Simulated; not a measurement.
# Si: a listed cell, distorted in several ways

How do energy, forces, pressure and gap of Si change under random distortions, further strains and shifts, swapped elements? Each case is one self-consistent run.

Method: DFT PBE, scalar-relativistic, plane waves, PAW.

1 further run of the same task is left out (set aside as unsound or not needed).

### 1 The starting structure

Symmetry: Fd-3m, No. 227, cubic system. The conventional cell has a = 5.431 Å, b = 5.431 Å, c = 5.431 Å, α = 90.00°, β = 90.00°, γ = 90.00°. Around Si (site symmetry -43m) lie 4 Si at 2.35 Å.

Coordinates:

```xyz
2
Lattice="0.0000 2.7155 2.7155 2.7155 0.0000 2.7155 2.7155 2.7155 0.0000" Properties=species:S:1:pos:R:3 pbc="T T T"
Si    2.7155    2.7155    2.7155
Si    4.0732    4.0732    4.0732
```

The structure comes from the Crystallography Open Database.

### 2 A change within a subgroup

Against the listed cell: strain xx, yy, zz, yz, xz, xy = -0.9, -0.9, -0.9, +1.0, +1.0, +1.0 %; atoms moved by 0.03 Å root mean square, at most 0.03 Å.

File input.yaml:

```yaml
crystal:
  lattice:
    - [0.0543094, 2.7176695307, 2.7176695307]
    - [2.7176695307, 0.0543094, 2.7176695307]
    - [2.7176695307, 2.7176695307, 0.0543094]
  atoms:
    - { symbol: Si, position: [0.4968107716, 0.4968107716, 0.4968107716] }
    - { symbol: Si, position: [0.7531892284, 0.7531892284, 0.7531892284] }
basis:
  ecutwfc: 420
kpoints:
  mp_grid: { grid: [10, 10, 10] }
hamiltonian:
  xc: pbe
scf:
  occupations: { method: gaussian, width: 0.02 }
output:
  forces: true
  stress: true
  eigenvalues: true
```

Launch:

```
> dft run input.yaml --threads 1 --pin off --max-ram 1331MiB --backend cpu --events-out ev --progress --plain --runs-dir out
```

What it wrote, cut to the lines that bear on the results:

```text
Warning: RAYON_NUM_THREADS=1 ignored (pool sized by the plan → 1); use --threads N
[...]
Pseudopotentials: kind: paw
Pseudopotential: Si, paw, valence charge 4, recommended cutoff 420 eV (normal), Si.paw
Functional definition: PBE
[...]
Crystal: 2 atoms, lattice volume = 38.941 Å³
Basis set: ecut = 420 eV, 749 PW (Γ), exchange–correlation on 54×54×54 points (8 copies of the dense FFT grid, shifted against one another)
Bands: 8, of which v1, the nominal top of the filled ones, is band 4 counted from 1 (3 counted from 0)
Symmetry: 12 space group operations
Space group: R-3m (ITA 166), of the structure as read, at distance tolerance 3.4e-5 Å
k-points: 116 of 1000
[...]
SCF iter   1: F=—  HF=-1271.529776 eV  |F-HF|=—  |Δ(HF+E_count)|=         —  Δρ=9.89e-4  dr2=2.33e-4  ethr=1.77e-3  ⟨swp⟩=6.3  Hψ=8498  notcnv=0
[...]
SCF iter   6: F=-1271.530182 eV  HF=-1271.530182 eV  |F-HF|=3.59e-11  |Δ(HF+E_count)|=  1.01e-10  Δρ=2.94e-7  dr2=1.58e-11  ethr=1.87e-11  ⟨swp⟩=1.0  Hψ=2784  notcnv=0
[...]
SCF converged after 6 iterations
Free energy (F): -1271.530182 eV
[...]
E sigma→0 (E₀):  -1271.530182 eV
Fermi energy:    6.928695 eV
[...]
--- Forces (eV/Å), atoms counted from 1 ---
  atom   1  Si     0.61934919     0.61934919     0.61934919
  atom   2  Si    -0.61934919    -0.61934919    -0.61934919
[...]
--- Stress (GPa, compression-positive) ---
        5.494923      -3.488455      -3.488455
       -3.488455       5.494923      -3.488455
       -3.488455      -3.488455       5.494923
  P = ⅓ Tr σ = 5.4949 GPa (54.949 kbar)
--- Band table (eV; the first three rows and the last of 116) ---
  k-point 0: bands = ["-5.6468", "6.3807", "6.3807", "6.8067", "8.5241", "9.3268", "9.3268", "10.2869"]
[...]
```

Run time: 5.3 s. Hardware: 1 thread of an x86-64 CPU, shared host; peak memory 0.34 GiB.

### 3 A change within a subgroup

The change: strain xx, yy, zz, yz, xz, xy = -2.2, +3.8, -2.2, +0.0, +0.0, +0.0 %.

File input.yaml:

```yaml
crystal:
  lattice:
    - [0.0, 2.8182233848, 2.6552951848]
    - [2.6552951848, 0.0, 2.6552951848]
    - [2.6552951848, 2.8182233848, 0.0]
  atoms:
    - { symbol: Si, position: [0.5, 0.5, 0.5] }
    - { symbol: Si, position: [0.75, 0.75, 0.75] }
basis:
  ecutwfc: 420
kpoints:
  mp_grid: { grid: [10, 10, 10] }
hamiltonian:
  xc: pbe
scf:
  occupations: { method: gaussian, width: 0.02 }
output:
  forces: true
  stress: true
  eigenvalues: true
```

Launch:

```
> dft run input.yaml --threads 1 --pin off --max-ram 1331MiB --backend cpu --events-out ev --progress --plain --runs-dir out
```

What it wrote, cut to the lines that bear on the results:

```text
Warning: RAYON_NUM_THREADS=1 ignored (pool sized by the plan → 1); use --threads N
[...]
[... 3 set-up lines as earlier in the session ...]
[...]
Crystal: 2 atoms, lattice volume = 39.740 Å³
Basis set: ecut = 420 eV, 781 PW (Γ), exchange–correlation on 54×54×54 points (8 copies of the dense FFT grid, shifted against one another)
Bands: 8, of which v1, the nominal top of the filled ones, is band 4 counted from 1 (3 counted from 0)
Symmetry: 16 space group operations
Space group: I41/amd (ITA 141), of the structure as read, at distance tolerance 3.4e-5 Å
k-points: 102 of 1000
[...]
SCF iter   1: F=—  HF=-1271.579077 eV  |F-HF|=—  |Δ(HF+E_count)|=         —  Δρ=1.02e-3  dr2=2.09e-4  ethr=1.77e-3  ⟨swp⟩=6.3  Hψ=7463  notcnv=0
[...]
SCF iter   6: F=-1271.579505 eV  HF=-1271.579505 eV  |F-HF|=4.55e-12  |Δ(HF+E_count)|=   1.14e-9  Δρ=1.73e-7  dr2=6.66e-12  ethr=5.07e-12  ⟨swp⟩=1.0  Hψ=2448  notcnv=0
[...]
SCF converged after 6 iterations
Free energy (F): -1271.579505 eV
[...]
E sigma→0 (E₀):  -1271.579505 eV
Fermi energy:    6.588551 eV
[...]
--- Forces (eV/Å), atoms counted from 1 ---
  atom   1  Si    -0.00000000    -0.00000000     0.00000000
  atom   2  Si     0.00000000     0.00000000    -0.00000000
[...]
--- Stress (GPa, compression-positive) ---
        4.767381       0.000000      -0.000000
        0.000000      -1.554366      -0.000000
       -0.000000      -0.000000       4.767381
  P = ⅓ Tr σ = 2.6601 GPa (26.601 kbar)
--- Band table (eV; the first three rows and the last of 102) ---
  k-point 0: bands = ["-5.6992", "6.0143", "6.4685", "6.4685", "8.8246", "8.8246", "9.0342", "9.7071"]
[...]
```

Run time: 4.3 s. Hardware: 1 thread of an x86-64 CPU, shared host; peak memory 0.33 GiB.

### 4 The same system, input altered

input.yaml, as its differences from that of step 3:

```diff
@@ -15,6 +15,8 @@
 scf:
-  occupations: { method: gaussian, width: 0.02 }
+  occupations: { method: fermi_dirac, width: 0.3 }
+  n_extra_bands: 0
+  max_iter: 50
 output:
   forces: true
+  eigenvalues: true
   stress: true
-  eigenvalues: true
```

Launch:

```
> dft run input.yaml --threads 1 --pin off --max-ram 1331MiB --backend cpu --events-out ev --progress --plain --runs-dir out
```

What it wrote:

```text
Error: inconsistent input (scf.n_extra_bands, scf.occupations.method): n_bands = 4 leaves no empty band above the 4 bands per channel that the deck's 8 electrons occupy, and the occupations search for the Fermi level (a smearing at a finite width, or tetrahedra): a level found among occupied bands alone can fill a metal as an insulator; raise scf.n_extra_bands until at least 5 bands are solved (omitted, it auto-derives to 9) (see scf.n_extra_bands in the input reference)
```

It took 0.16 s on 1 thread, shared host; peak memory 0.08 GiB.

### 5 Why it ended so

The run ended at the input check. Its message: «inconsistent input (scf.n_extra_bands, scf.occupations.method): n_bands = 4 leaves no empty band above the 4 bands per channel that the deck's 8 electrons occupy ...»

The suspect setting: scf.occupations.method is fermi_dirac; scf.occupations.width is 0.3; scf.n_extra_bands is 0. Too few bands are solved: occupations with a smearing or a moment need empty bands above the filled ones.


### 6 A random distortion, cell strained

The change: strain xx, yy, zz, yz, xz, xy = -3.5, -1.7, -3.0, +0.4, +0.1, -0.1 %; atoms moved by 0.03 Å root mean square, at most 0.03 Å.

File input.yaml:

```yaml
crystal:
  lattice:
    - [0.0004887846, 2.6798158789, 2.6458725039]
    - [2.6237957328, 0.0089882057, 2.6373730828]
    - [2.6176044612, 2.6651251862, 0.0151794773]
  atoms:
    - { symbol: Si, position: [0.5042920747, 0.4973135406, 0.4923015169] }
    - { symbol: Si, position: [0.7457079253, 0.7526864594, 0.7576984831] }
basis:
  ecutwfc: 420
kpoints:
  mp_grid: { grid: [10, 10, 10] }
hamiltonian:
  xc: pbe
scf:
  occupations: { method: gaussian, width: 0.02 }
output:
  forces: true
  stress: true
  eigenvalues: true
  populations: true
```

Launch:

```
> dft run input.yaml --threads 1 --pin off --max-ram 1331MiB --backend cpu --events-out ev --progress --plain --runs-dir out
```

What it wrote, cut to the lines that bear on the results:

```text
Warning: RAYON_NUM_THREADS=1 ignored (pool sized by the plan → 1); use --threads N
[...]
[... 3 set-up lines as earlier in the session ...]
[...]
Crystal: 2 atoms, lattice volume = 36.830 Å³
Basis set: ecut = 420 eV, 725 PW (Γ), exchange–correlation on 54×50×50 points (8 copies of the dense FFT grid, shifted against one another)
Bands: 8, of which v1, the nominal top of the filled ones, is band 4 counted from 1 (3 counted from 0)
Symmetry: 2 space group operations
Space group: P-1 (ITA 2), of the structure as read, at distance tolerance 3.3e-5 Å
k-points: 504 of 1000
[...]
SCF iter   1: F=—  HF=-1271.444692 eV  |F-HF|=—  |Δ(HF+E_count)|=         —  Δρ=1.12e-3  dr2=5.87e-4  ethr=1.77e-3  ⟨swp⟩=6.2  Hψ=37178  notcnv=0
[...]
SCF iter   6: F=-1271.444906 eV  HF=-1271.444906 eV  |F-HF|=2.11e-11  |Δ(HF+E_count)|=   1.09e-9  Δρ=7.86e-7  dr2=1.60e-10  ethr=6.95e-11  ⟨swp⟩=1.7  Hψ=12191  notcnv=0
[...]
SCF converged after 6 iterations
Free energy (F): -1271.444906 eV
[...]
E sigma→0 (E₀):  -1271.444906 eV
Entropy (-TS):   -0.000000 eV (-0.000 meV/atom)
Fermi energy:    7.435901 eV
[...]
--- Forces (eV/Å), atoms counted from 1 ---
  atom   1  Si     1.00162668     0.36038201    -0.22385409
  atom   2  Si    -1.00162668    -0.36038201     0.22385409
[...]
--- Stress (GPa, compression-positive) ---
       12.489969       0.977530      -1.533825
        0.977530      11.058523      -4.556686
       -1.533825      -4.556686      12.333994
  P = ⅓ Tr σ = 11.9608 GPa (119.608 kbar)
--- Band table (eV; the first three rows and the last of 504) ---
  k-point 0: bands = ["-5.4220", "6.8326", "7.2163", "7.3889", "9.5136", "9.6671", "9.9917", "11.4927"]
[...]
--- Löwdin populations: 2 sites ---
  site symbol       q [e]
     0     Si      3.9605
     1     Si      3.9605
  spilling = 0.009863 (of n_electrons = 8.000000)
```

It took 24 s on 1 thread of an x86-64 CPU, shared host; peak memory 0.44 GiB.

Per atom:

```
atom  Löwdin electrons
 Si1              3.96
 Si2              3.96
```

### 7 Variant: xc pbesol, ecutwfc left out

input.yaml, as its differences from that of step 6:

```diff
@@ -8,4 +8,2 @@
     - { symbol: Si, position: [0.7457079253, 0.7526864594, 0.7576984831] }
-basis:
-  ecutwfc: 420
 kpoints:
@@ -13,3 +11,3 @@
 hamiltonian:
-  xc: pbe
+  xc: pbesol
 scf:
@@ -18,4 +16,3 @@
   forces: true
+  eigenvalues: true
   stress: true
-  eigenvalues: true
-  populations: true
```

Launch:

```
> dft run input.yaml --threads 1 --pin off --max-ram 1331MiB --backend cpu --events-out ev --progress --plain --runs-dir out
```

What it wrote, cut to the lines that bear on the results:

```text
Warning: RAYON_NUM_THREADS=1 ignored (pool sized by the plan → 1); use --threads N
[...]
[... 2 set-up lines as earlier in the session ...]
Functional definition: PBEsol
[...]
Crystal: 2 atoms, lattice volume = 36.830 Å³
Basis set: ecut = 420 eV, 725 PW (Γ), exchange–correlation on 54×50×50 points (8 copies of the dense FFT grid, shifted against one another)
Bands: 8, of which v1, the nominal top of the filled ones, is band 4 counted from 1 (3 counted from 0)
[... 2 set-up lines as earlier in the session ...]
k-points: 504 of 1000
[...]
SCF iter   1: F=—  HF=-1242.855422 eV  |F-HF|=—  |Δ(HF+E_count)|=         —  Δρ=2.04e-3  dr2=1.21e-3  ethr=1.77e-3  ⟨swp⟩=6.3  Hψ=37112  notcnv=0
[...]
SCF iter   6: F=-1242.855608 eV  HF=-1242.855608 eV  |F-HF|=2.73e-12  |Δ(HF+E_count)|=  2.86e-11  Δρ=2.33e-7  dr2=2.47e-11  ethr=2.34e-11  ⟨swp⟩=1.7  Hψ=12168  notcnv=0
[...]
SCF converged after 6 iterations
Free energy (F): -1242.855608 eV
[...]
E sigma→0 (E₀):  -1242.855593 eV
Entropy (-TS):   -0.000031 eV (-0.015 meV/atom)
Fermi energy:    7.328760 eV
[...]
--- Forces (eV/Å), atoms counted from 1 ---
  atom   1  Si     0.98093288     0.35290691    -0.22331454
  atom   2  Si    -0.98093288    -0.35290691     0.22331454
[...]
--- Stress (GPa, compression-positive) ---
       10.297795       0.965605      -1.523515
        0.965605       8.951901      -4.529262
       -1.523515      -4.529262      10.186646
  P = ⅓ Tr σ = 9.8121 GPa (98.121 kbar)
--- Band table (eV; the first three rows and the last of 504) ---
  k-point 0: bands = ["-5.4977", "6.7857", "7.1669", "7.3375", "9.4260", "9.5790", "9.9005", "11.3802"]
[...]
```

It took 19 s on 1 thread of an x86-64 CPU, shared host; peak memory 0.45 GiB.

```
    run     ending   energy change  pressure (GPa)  gap (eV)  force (eV/Å)  cycles  time
 step 6  converged               -            12.0      0.10          1.09       6  24 s
variant  converged  not comparable             9.8      0.00          1.07       6  19 s
```

After a change of functional the difference of the totals has no physical meaning; the pressure goes from 12.0 to 9.8 GPa, the gap on the mesh closes (it was 0.10 eV) and the largest force goes from 1.09 to 1.07 eV/Å. At this fixed cell a lower pressure means that this functional prefers a smaller volume than the reference.

(Continued in part 2 of 2.)
